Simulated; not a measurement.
# SnH₂ (triplet): trial inputs and their diagnosis at scale of all distances = 2.433

3 inputs are run for SnH₂ (triplet) as typed; the log has to tell whether the result can be used and what must change.

The runs use an electronic-structure code, Gaussian basis; the settings change from run to run.

15 further runs of the same task are left out: 7 that didn't finish, 8 set aside as unsound or not needed.

### Step 1. What is computed

The geometry derives from a PBE0/def2-TZVP stationary point (not a proven minimum). All distances are scaled together. No spin-orbit coupling is included. Elements past krypton take def2 core potentials.

3 atoms, charge 0, spin multiplicity 3.

Atoms are counted from 1 here; the program's logs count them from 0.

No contacts short enough for the rule that draws bonds.

### Step 2. Try 1

in.yaml reads:

```yaml
crystal:
  periodic: [false, false, false]
  atoms:
    - {symbol: Sn, position_ang: [0.000000, -0.035013, 0.000000]}
    - {symbol: H, position_ang: [0.000000, 2.061853, -3.607538]}
    - {symbol: H, position_ang: [0.000000, 2.061853, 3.607538]}
basis:
  gaussian: {orbitals: def2-SVP}
correlation: {method: fic_mrcisd_q, electrons: valence, active_space: {window: {electrons: 4, orbitals: 4}}}
magnetization: {spin_polarized: true, initial_magnetization: 2}
```

Command:

```console
dft run in.yaml --threads 1 --pin off --events-out ev --progress --plain --max-ram 2393MiB
```

The log of the run:

```text
Error: invalid value for `correlation.active_space`: it starts from restricted Hartree–Fock orbitals; set hamiltonian.xc: hf without magnetization.spin_polarized
```

Wall time 0.03 s (1 thread of Arm Neoverse V2, shared host).

**Diagnosis.** The run was refused. An active space is asked on unrestricted orbitals. Cure: drop spin_polarized: true.

### Step 3. Try 2

in.yaml reads:

```yaml
crystal:
  periodic: [false, false, false]
  atoms:
    - {symbol: Sn, position_ang: [0.000000, -0.035013, 0.000000]}
    - {symbol: H, position_ang: [0.000000, 2.061853, -3.607538]}
    - {symbol: H, position_ang: [0.000000, 2.061853, 3.607538]}
basis:
  gaussian: {orbitals: def2-SVP}
magnetization: {spin_polarized: false, initial_magnetization: 2}
correlation: {active_space: {window: {electrons: 4, orbitals: 4}, states: [{multiplicity: 4, weights: [1, 1, 1, 1, 1, 1, 1, 1, 1, 1, 1, 1, 1, 1, 1, 1, 1, 1, 1, 1, 1, 1, 1, 1, 1, 1, 1, 1, 1, 1]}]}}
```

Launched as before.

The log of the run:

```text
Functional definition: HF
  name "HF"
  cite "Fock, Z. Phys. 61, 126 (1930) doi:10.1007/BF01340294"
  parent pbe
  exchange = exact_x
  correlation = 0
703 factors; integrals over basis functions are off by at most 1.0e-7 eV
mean field evaluation 1: about -5826.9225 eV, gradient 8.3e0 eV
mean field evaluation 2: about -5826.9256 eV, gradient 8.3e0 eV
mean field evaluation 4: about -5827.2791 eV, gradient 5.6e0 eV
mean field evaluation 8: about -5827.9214 eV, gradient 1.5e1 eV
mean field evaluation 16: about -5826.9225 eV, gradient 8.3e0 eV
mean field evaluation 32: about -5827.8644 eV, gradient 8.8e-2 eV
mean field evaluation 64: about -5830.8150 eV, gradient 1.2e-2 eV
mean field evaluation 96: about -5829.2422 eV, gradient 2.4e0 eV
mean field evaluation 128: about -5829.3295 eV, gradient 3.8e-3 eV
mean field evaluation 160: about -5830.8161 eV, gradient 4.5e-2 eV
mean field evaluation 192: about -5830.7946 eV, gradient 4.4e-1 eV
mean field evaluation 224: about -5830.8101 eV, gradient 9.9e-6 eV
mean field evaluation 256: about -5830.7964 eV, gradient 1.5e-6 eV
mean field -5830.81748944 eV, -214.2785904669 hartree, gradient 3.2e-6 eV, S^2 2.000000; 19 other end points of the search recorded, 0 dependent functions left out
reference -5830.81748944 eV, -214.2785904669 hartree; 13, 11 occupied and 23, 25 virtual orbitals, 703 factors
Error: 4 electrons in 4 orbitals have no state of multiplicity 4
```

Run time: 1.6 s. Hardware: 1 thread of Arm Neoverse V2, shared host.

Diagnosis: The run stopped with an error. The list of states asked for (weights, spin or count) can't be met. Fix: mend what the message names.

### Step 4. Try 3

in.yaml reads:

```yaml
crystal:
  periodic: [false, false, false]
  atoms:
    - {symbol: Sn, position_ang: [0.000000, -0.035013, 0.000000]}
    - {symbol: H, position_ang: [0.000000, 2.061853, -3.607538]}
    - {symbol: H, position_ang: [0.000000, 2.061853, 3.607538]}
basis:
  gaussian: {orbitals: def2-SVP}
magnetization: {spin_polarized: false, initial_magnetization: 2}
correlation: {active_space: {ras: {orbitals: [2, 2, 23], electrons: 7, max_holes: 2, max_particles: 2}, fixed_orbitals: true}}
scf: {lower_state_search: off}
```

Same command.

The log of the run:

```text
Functional definition: HF
  name "HF"
  cite "Fock, Z. Phys. 61, 126 (1930) doi:10.1007/BF01340294"
  parent pbe
  exchange = exact_x
  correlation = 0
these checks for a lower state are left out or cut short: stability, starts, cluster_reference, orbital_swaps, neighbouring_geometries, increment
450 factors; integrals over basis functions are off by at most 4.1e-5 eV
mean field evaluation 1: about -5826.9229 eV, gradient 8.3e0 eV
mean field evaluation 2: about -5826.9258 eV, gradient 8.3e0 eV
mean field evaluation 4: about -5827.2792 eV, gradient 5.6e0 eV
mean field evaluation 8: about -5827.9215 eV, gradient 1.5e1 eV
mean field evaluation 16: about -5830.8175 eV, gradient 3.2e-6 eV
mean field -5830.81748674 eV, -214.2785903677 hartree, gradient 3.2e-6 eV, S^2 2.000000; 0 other end points of the search recorded, 0 dependent functions left out
reference -5830.81748674 eV, -214.2785903677 hartree; 13, 11 occupied and 23, 25 virtual orbitals, 450 factors
Error: 7 electrons in 27 orbitals form no window around the highest filled level of the reference
```

Wall time 0.24 s (1 thread of Arm Neoverse V2, shared host).

Diagnosis: The run stopped with an error. The electron count of the restricted space is wrong. Cure: count the correlated electrons again.

### Step 5. Summary

```csv
try,level,ended,cause,time
1,"MRCISD+Q(4,4)/def2-SVP",refused,an active space is asked on unrestricted orbitals,0.03 s
2,"CASSCF(4,4)/def2-SVP",stopped by an error,"the list of states asked for (weights, spin or count) can't be met",1.6 s
3,CISD/def2-SVP,stopped by an error,the electron count of the restricted space is wrong,0.24 s
```

1 refused, 2 stopped by an error.
